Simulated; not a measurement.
**W (Tungsten) (310): surface energy and levels**

Aim: for W (Tungsten), compute energy, relaxation and work function or band edges of the (310) face.

Program: an electronic-structure code. Level of theory: DFT PBEsol, scalar-relativistic, plane waves, PAW. These are calculated values, not measurements.

1 further run of the same task is left out (set aside as unsound or not needed).

## Step 1: Starting point

It takes space group Im-3m (No. 229, cubic). The conventional cell has a = 3.154 Å, b = 3.154 Å, c = 3.154 Å, α = 90.00°, β = 90.00°, γ = 90.00°. W (site symmetry m-3m) has 8 W at 2.73 Å as nearest neighbours.

As a file:

```
W
1.0
    -1.57717    1.57717    1.57717
     1.57717   -1.57717    1.57717
     1.57717    1.57717   -1.57717
W
1
Direct
  0.00000 0.00000 0.00000
```

It is the result of an earlier relaxation at this level (volume 15.69 Å³/atom; gap on the mesh: none (metal)).

## Step 2: The bulk in the cell of the plane

File input.yaml:

```yaml
crystal:
  lattice:
    - [3.1543475082, 0.0, 0.0]
    - [-1.5771737541, 4.9874613288, 0.0]
    - [1.5771737541, -1.9949845315, 0.9974922658]
  atoms:
    - { symbol: W, position: [0.0, 0.0, 0.0] }
basis:
  ecutwfc: 420
kpoints:
  mp_grid: { grid: [11, 7, 34] }
hamiltonian:
  xc: pbesol
scf:
  occupations: { method: gaussian, width: 0.1 }
output:
  forces: true
  stress: true
  eigenvalues: true
```

Run with:

```console
$ dft run input.yaml --threads 2 --pin off --max-ram 5120MiB --backend cpu --events-out ev --progress --plain --runs-dir out
```

The log of the run (excerpt; [...] marks lines left out):

```text
Warning: crystal.symmetry: narrowed to the stabiliser of the k-point mesh — unitary ops 48 → 2; excluded 46 operations that carry a point of the 11×7×34 mesh (shift [0, 0, 0]) off the mesh (the run samples exactly the mesh kpoints.mp_grid names, as under crystal.symmetry.detect: false, [...]
Warning: RAYON_NUM_THREADS=2 ignored (pool sized by the plan → 2); use --threads N
[...]
Pseudopotentials: kind: paw
Pseudopotential: W, paw, valence charge 14, recommended cutoff 420 eV (normal), W.paw
Functional definition: PBEsol
[...]
Crystal: 1 atoms, lattice volume = 15.693 Å³
Basis set: ecut = 420 eV, 321 PW (Γ), FFT grids on a1−a3, a2+2a3, a3, exchange–correlation on 40×48×40 points (8 copies of the dense FFT grid, shifted against one another)
Bands: 11, of which v1, the nominal top of the filled ones, is band 7 counted from 1 (6 counted from 0)
[...]
SCF iter   1: F=—  HF=-10256.567724 eV  |F-HF|=—  |Δ(HF+E_count)|=         —  Δρ=1.97e-3  dr2=1.27e-4  ethr=1.77e-3  ⟨swp⟩=5.0  Hψ=75595  notcnv=0
[...]
SCF iter   6: F=-10256.567547 eV  HF=-10256.567547 eV  |F-HF|=2.10e-9  |Δ(HF+E_count)|=  2.06e-10  Δρ=4.51e-6  dr2=2.47e-9  ethr=3.44e-11  ⟨swp⟩=2.7  Hψ=44427  notcnv=0
[...]
SCF converged after 6 iterations
Free energy (F): -10256.567547 eV
[...]
E sigma→0 (E₀):  -10256.566355 eV
Entropy (-TS):   -0.002385 eV (-2.385 meV/atom)
Fermi energy:    22.739155 eV
[...]
--- Forces (eV/Å), atoms counted from 1 ---
  atom   1  W      0.00000000     0.00000000     0.00000000
[...]
--- Stress (GPa, compression-positive) ---
       -0.235427       0.061760      -0.138907
        0.061760      -0.157382       0.127301
       -0.138907       0.127301      -0.146470
  P = ⅓ Tr σ = -0.1798 GPa (-1.798 kbar)
--- Band table (eV; the first three rows and the last of 1310) ---
  k-point 0: bands = ["-51.3591", "-14.9352", "-14.9338", "-14.9330", "13.0100", "21.4465", "21.4475", "21.4487", "24.9564", "24.9568", "37.2520"]
[...]
```

It took 19 s on 2 threads of AMD EPYC (Zen 3), shared host; peak memory 0.52 GiB.

Bulk reference and slab share their plane, in-plane mesh and smearing. Its energy with the smearing taken to zero: -10256.5664 eV/atom.

## Step 3: Cutting the (310) slab

Planes are indexed in the bulk's conventional cell (Im-3m (No. 229)), a = 3.154 Å, b = 3.154 Å, c = 3.154 Å, α = 90.00°, β = 90.00°, γ = 90.00°.

Cut from the relaxed bulk: a (310) slab, 12.0 Å thick as cut, with 15 Å of vacuum; its outer planes are W (top) and W (bottom).

The slab as cut. Its planes from the bottom up:

```csv
plane,atoms per cell,height over the lowest (Å)
1,W,0.00
2,W,1.00
3,W,1.99
4,W,2.99
5,W,3.99
6,W,4.99
7,W,5.98
8,W,6.98
9,W,7.98
10,W,8.98
11,W,9.97
12,W,10.97
13,W,11.97
```

[end of part 1 of 3]
